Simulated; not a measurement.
# HfPdSe4: what a guessed cell relaxes into, part 4 of 4

Where does this trial cell of HfPdSe4 go when cell and atoms are let free?

DFT PBE, scalar-relativistic, plane waves, PAW.

### 7 The same system, input altered

The input, input.yaml:

```yaml
crystal:
  lattice:
    - [0.0, 3.9537665073, 3.9537665073]
    - [3.9537665073, 0.0, 3.9537665073]
    - [3.9537665073, 3.9537665073, 0.0]
  atoms:
    - { symbol: Hf, position: [0.0, 0.0, 0.0] }
    - { symbol: Pd, position: [0.25, 0.25, 0.25] }
    - { symbol: Se, position: [0.6250317996, 0.6250317996, 0.6250317996] }
    - { symbol: Se, position: [0.6250317996, 0.6250317996, 0.1249046011] }
    - { symbol: Se, position: [0.1249046011, 0.6250317996, 0.6250317996] }
    - { symbol: Se, position: [0.6250317996, 0.1249046011, 0.6250317996] }
basis:
  ecutwfc: 420
kpoints:
  mp_grid: { grid: [8, 8, 8] }
hamiltonian:
  xc: pbe
scf:
  occupations: { method: gaussian, width: 0.1 }
  max_iter: 50
output:
  forces: true
  eigenvalues: true
  stress: true
relax:
  adjacent_minimum: "off"
  f_tol: 0.01
  max_steps: 1
  cell: { stress_tol: 0.05 }
```

On the command line:

```sh
$ dft run input.yaml --threads 1 --pin off --max-ram 2560MiB --backend cpu --events-out ev --progress --plain --runs-dir out
```

Output:

```text
Warning: RAYON_NUM_THREADS=1 ignored (pool sized by the plan → 1); use --threads N
The last accepted step is kept in <dir> (removed where the run ends without a failure and the disk answers)
Engine: dft, x86_64-unknown-linux-gnu
Pseudopotentials: kind: paw
Pseudopotential: Hf, paw, valence charge 26, recommended cutoff 420 eV (normal), Hf.paw
Pseudopotential: Pd, paw, valence charge 18, recommended cutoff 420 eV (normal), Pd.paw
Pseudopotential: Se, paw, valence charge 16, recommended cutoff 420 eV (normal), Se.paw
Functional definition: PBE
  parameter kappa = 0.804
  parameter beta = 0.06672455060314922
  exchange = pbe_x(kappa = kappa, mu = beta*pi^2/3)
  correlation = pbe_c(beta = beta)
Crystal: 6 atoms, lattice volume = 123.613 Å³
Basis set: ecut = 420 eV, 2421 PW (Γ), exchange–correlation on 80×80×80 points (8 copies of the dense FFT grid, shifted against one another)
Bands: 65, of which v1, the nominal top of the filled ones, is band 54 counted from 1 (53 counted from 0)
Symmetry: 24 space group operations
Space group: F-43m (ITA 216), of the structure as read, at distance tolerance 5.0e-5 Å
k-points: 29 of 512 (time reversal used)
Non-local potential: Hf, projectors of the file, l = 0: 3, l = 1: 2, l = 2: 2, l = 3: 3
Non-local potential: Pd, projectors of the file, l = 0: 2, l = 1: 2, l = 2: 2, l = 3: 1
Non-local potential: Se, projectors of the file, l = 0: 2, l = 1: 2, l = 2: 3, l = 3: 1
PAW form: soft (Blöchl's): semilocal exchange-correlation on the pseudo side does not see the compensation charge
PAW one-centre angular grid: Hf, 590 points (default); XC on 64 Gauss nodes
PAW one-centre angular grid: Pd, 590 points (default); XC on 64 Gauss nodes
PAW one-centre angular grid: Se, 590 points (default); XC on 64 Gauss nodes
Initial density: superposition of atomic densities (neutral atoms: chi_scale 0, normalization atom), corrected by the library's trained network
Initial wavefunctions: pseudopotential atomic-orbital guess
Functional: x = pbe(κ = 0.804, μ = 0.2195149727645171), c = pbe(β = 0.06672455060314922)
SCF iter   1: F=—  HF=-44567.392511 eV  |F-HF|=—  |Δ(HF+E_count)|=         —  Δρ=4.45e-3  dr2=4.69e-2  ethr=1.77e-3  ⟨swp⟩=5.9  Hψ=6180  notcnv=0
preconditioner: auto → Kerker (q_TF=auto, 2.668 Å⁻¹)  [metal: Δε(μ)=0.033 eV  Ē_g=9.924 eV  σ=0.100 eV  W_gap=0.19  n_scr=50 (ndim 8)  ℏωp=24.1 eV  f_vac=0.000  D(μ)=5.32/eV (n_scr^D=58)]
SCF iter   2: F=—  HF=-44567.390353 eV  |F-HF|=—  |Δ(HF+E_count)|=   2.16e-3  Δρ=2.68e-3  dr2=1.94e-2  ethr=4.34e-5  ⟨swp⟩=1.2  Hψ=2188  notcnv=0
SCF iter   3: F=—  HF=-44567.387730 eV  |F-HF|=—  |Δ(HF+E_count)|=   2.62e-3  Δρ=4.83e-4  dr2=2.04e-4  ethr=1.79e-5  ⟨swp⟩=2.0  Hψ=2477  notcnv=0
SCF iter   4: F=—  HF=-44567.387499 eV  |F-HF|=—  |Δ(HF+E_count)|=   2.31e-4  Δρ=3.33e-4  dr2=6.90e-5  ethr=1.89e-7  ⟨swp⟩=2.8  Hψ=3425  notcnv=0
SCF iter   5: F=—  HF=-44567.387503 eV  |F-HF|=—  |Δ(HF+E_count)|=   4.16e-6  Δρ=1.07e-4  dr2=1.20e-5  ethr=6.39e-8  ⟨swp⟩=2.3  Hψ=2438  notcnv=0
SCF iter   6: F=—  HF=-44567.387502 eV  |F-HF|=—  |Δ(HF+E_count)|=   8.79e-7  Δρ=3.05e-5  dr2=1.40e-6  ethr=1.11e-8  ⟨swp⟩=2.0  Hψ=3130  notcnv=0
SCF iter   7: F=—  HF=-44567.387502 eV  |F-HF|=—  |Δ(HF+E_count)|=   2.96e-7  Δρ=9.28e-6  dr2=1.12e-7  ethr=1.30e-9  ⟨swp⟩=2.0  Hψ=3328  notcnv=0
SCF iter   8: F=—  HF=-44567.387502 eV  |F-HF|=—  |Δ(HF+E_count)|=   5.08e-8  Δρ=3.04e-6  dr2=1.42e-8  ethr=1.03e-10  ⟨swp⟩=2.0  Hψ=3331  notcnv=0
SCF iter   9: F=—  HF=-44567.387502 eV  |F-HF|=—  |Δ(HF+E_count)|=   2.73e-9  Δρ=1.01e-6  dr2=1.40e-9  ethr=1.31e-11  ⟨swp⟩=2.0  Hψ=3338  notcnv=0
SCF iter  10: F=—  HF=-44567.387502 eV  |F-HF|=—  |Δ(HF+E_count)|=  1.31e-10  Δρ=4.25e-7  dr2=4.12e-10  ethr=1.30e-12  ⟨swp⟩=2.0  Hψ=3351  notcnv=0
SCF iter  11: F=-44567.387502 eV  HF=-44567.387502 eV  |F-HF|=4.37e-11  |Δ(HF+E_count)|=  1.24e-10  Δρ=1.85e-7  dr2=5.07e-11  ethr=1.00e-12  ⟨swp⟩=6.3  Hψ=8469  notcnv=0
SCF 1 converged in 11 iterations: F = -44567.387502 eV  dr2 = 5.07e-11
relax step   1: F+E_penalty+E_count = -44567.38750229 eV  Δ(F+E_penalty+E_count) = +0.000e0 eV  max|allowed force component| = 3.128e-2 eV/Å  Δτ_max = 0.0000 Å  P = -1.293 GPa  Ω = 123.613 Å³  (11 SCF iters, accepted)
Step failed. What follows is not a result of the run: it is the report of the last solve that finished, which converged after 11 SCF iterations.
Free energy (F): -44567.387502 eV
Harris-Foulkes:  -44567.387502 eV  (|F-HF|=4.37e-11)
Internal energy: -44567.361914 eV  (E = F + TS)
E sigma→0 (E₀):  -44567.374708 eV
Entropy (-TS):   -0.025588 eV (-4.265 meV/atom)
Fermi energy:    13.909870 eV
--- Per-component energies (eV) ---
  E_band       = -1638.103590
  E_kinetic    = 1401.103354
  E_local      = -15905.908068  (includes V_loc(G=0)·N_el)
  E_nonlocal   = -3402.074088
  E_hartree    = 7583.065106
  E_xc         = -880.647829
  E_vxc        = -864.099700  (∫ρ·V_xc dr)
  E_paw        = -18324.887596  (= ΣΔE_a)
  E_vpaw       = 1966.746502  (= ΣTr[D̂ρ^β])
  E_aug_tail   = -0.001972  (compensation charges beyond the density's cutoff)
  E_ewald      = -15038.010821
  E_smearing   = -0.025588  (= −TS)
  E_closure    = 0.000000  (closes the sum)
  Σ components = -44567.387502   (vs F -44567.387502, Δ=0.00e0)
--- Forces (eV/Å), atoms counted from 1 ---
  atom   1  Hf     0.00000000    -0.00000000    -0.00000000
  atom   2  Pd    -0.00000000     0.00000000    -0.00000000
  atom   3  Se    -0.03127768    -0.03127768    -0.03127768
  atom   4  Se     0.03127768     0.03127768    -0.03127768
  atom   5  Se    -0.03127768     0.03127768     0.03127768
  atom   6  Se     0.03127768    -0.03127768     0.03127768
  max |Σ_I F_I| component: 4.16e-17 eV/Å
--- Stress (GPa, compression-positive) ---
       -1.292911      -0.000000       0.000000
        0.000000      -1.292911      -0.000000
        0.000000      -0.000000      -1.292911
  P = ⅓ Tr σ = -1.2929 GPa (-12.929 kbar)
--- Band table (eV; the first three rows and the last of 29) ---
  k-point 0: bands = ["-69.5069", "-50.1548", "-35.2759", "-35.2759", "-35.2759", "-35.0120", "-34.9927", "-34.9927", "-34.9927", "-34.9800", "-34.9800", "-34.9717", "-34.9717", "-34.9717", "-34.9529", "-34.9529", "-34.9529", "-34.8984", "-34.8984", "-34.8984", "-34.8955", "-34.8955", "-34.8907", "-34.8907", "-34.8907", "-18.6786", "-18.6786", "-18.6786", "-2.7902", "-0.1504", "-0.1504", "-0.1504", "-0.1415", "-0.1415", "-0.1415", "-0.1357", "1.3260", "1.3260", "1.3260", "5.2443", "7.6331", "7.6331", "7.6331", "8.7187", "8.7187", "11.5426", "12.1451", "12.1451", "12.1451", "12.8121", "12.8121", "14.9355", "14.9355", "14.9355", "15.0640", "15.0640", "15.0640", "16.0742", "16.0742", "16.2456", "16.2456", "16.2456", "16.8562", "16.8562", "16.8562"]
  k-point 1: bands = ["-69.5069", "-50.1548", "-35.2759", "-35.2759", "-35.2759", "-35.0113", "-34.9927", "-34.9923", "-34.9923", "-34.9796", "-34.9796", "-34.9724", "-34.9716", "-34.9716", "-34.9537", "-34.9537", "-34.9529", "-34.8984", "-34.8982", "-34.8982", "-34.8955", "-34.8955", "-34.8910", "-34.8910", "-34.8907", "-18.6788", "-18.6786", "-18.6786", "-2.7159", "-0.1511", "-0.1500", "-0.1500", "-0.1417", "-0.1417", "-0.1415", "-0.1358", "1.0399", "1.3056", "1.3056", "5.5622", "7.6322", "7.7379", "7.7379", "8.8032", "8.8032", "11.8617", "12.0870", "12.0870", "12.1417", "12.7626", "12.7626", "14.4077", "14.4077", "14.4508", "15.0764", "15.1552", "15.1552", "15.6407", "15.7517", "15.7517", "16.5491", "16.5491", "16.7124", "17.1727", "17.1727"]
  k-point 2: bands = ["-69.5069", "-50.1548", "-35.2759", "-35.2759", "-35.2759", "-35.0095", "-34.9928", "-34.9915", "-34.9915", "-34.9783", "-34.9783", "-34.9741", "-34.9710", "-34.9710", "-34.9562", "-34.9562", "-34.9529", "-34.8984", "-34.8977", "-34.8977", "-34.8955", "-34.8955", "-34.8918", "-34.8918", "-34.8907", "-18.6793", "-18.6787", "-18.6787", "-2.5065", "-0.1551", "-0.1489", "-0.1489", "-0.1421", "-0.1421", "-0.1415", "-0.1361", "0.4274", "1.2577", "1.2577", "6.1035", "7.9128", "7.9770", "7.9770", "9.0964", "9.0964", "11.8724", "11.8724", "11.9143", "12.6672", "12.6672", "12.7359", "13.5057", "13.5057", "13.7293", "14.3767", "15.1069", "15.1427", "15.1427", "15.5299", "15.5299", "16.5933", "16.5933", "16.6407", "18.0969", "18.0969"]
  k-point 28: bands = ["-69.5069", "-50.1548", "-35.2758", "-35.2758", "-35.2758", "-35.0002", "-35.0000", "-34.9881", "-34.9881", "-34.9777", "-34.9777", "-34.9715", "-34.9715", "-34.9647", "-34.9645", "-34.9590", "-34.9590", "-34.8976", "-34.8976", "-34.8958", "-34.8957", "-34.8944", "-34.8944", "-34.8925", "-34.8925", "-18.6796", "-18.6794", "-18.6791", "-1.3417", "-1.2803", "-0.1473", "-0.1463", "-0.1458", "-0.1440", "-0.1435", "-0.1420", "-0.1368", "1.0343", "1.0646", "8.1128", "8.1422", "8.1920", "8.4703", "10.3175", "10.3895", "10.7678", "10.7726", "11.8076", "12.0665", "12.2975", "12.4357", "12.5843", "13.0890", "13.6831", "13.8324", "13.9989", "14.5236", "15.2146", "15.4119", "15.5956", "16.0447", "16.5812", "17.7247", "18.5335", "19.4555"]
End of that report.
this run last wrote the structure of step 1 to <dir>
Error: variable-cell relaxation did not converge after 1 steps: max|allowed force component| = 3.13e-2 eV/Å (threshold 1.0e-2), largest principal stress residual = 1.29e0 GPa on the free part of the cell (threshold 5.0e-2). Raise `relax.max_steps` over both its present limit and 1, loosen the thresholds, or start from a cell closer to the target (`relax.cell.p_target` or `relax.cell.sigma_target`). Where this run's directory can be resumed (`checkpoint.write`), a resume goes on for up to `relax.max_steps` more
```

It took 12 s on 1 thread of AMD EPYC 9R45 (Zen 5), shared host; peak memory 0.53 GiB.

### 8 Why it ended so

The relaxation stopped after 1 steps. The largest force component was 0.0313 eV/Å (tolerance 0.01) and the stress residual 1.29 GPa (tolerance 0.05). The cell it reached is not the equilibrium one.

In the input, relax.max_steps is 1. The cap on geometry steps is too low for this start.

The cure: set relax.max_steps to 80.

### 9 Summary of results

This closing draws on all 4 parts. Changes of volume or cell count from the first structure of part 1.

| quantity | value |
| --- | --- |
| symmetry at the end (tolerance 0.05 Å) | space group F-43m (No. 216) |
| conventional cell | a = 7.863 Å, b = 7.863 Å, c = 7.863 Å, α = 90.00°, β = 90.00°, γ = 90.00° |
| volume | 20.25 Å³/atom |
| energy over the elements | +0.52 eV/atom |
| gap on the mesh | none (metal) |

The space group F-43m (No. 216) is kept, and the volume per atom shrinks by 8.5 % from the first guess. With a positive formation energy it can't be a ground state. No finished test with a distortion of lower symmetry is shown, so the end may be a saddle point. The runs treat Hf without spin-orbit coupling. Other magnetic orders were not searched.
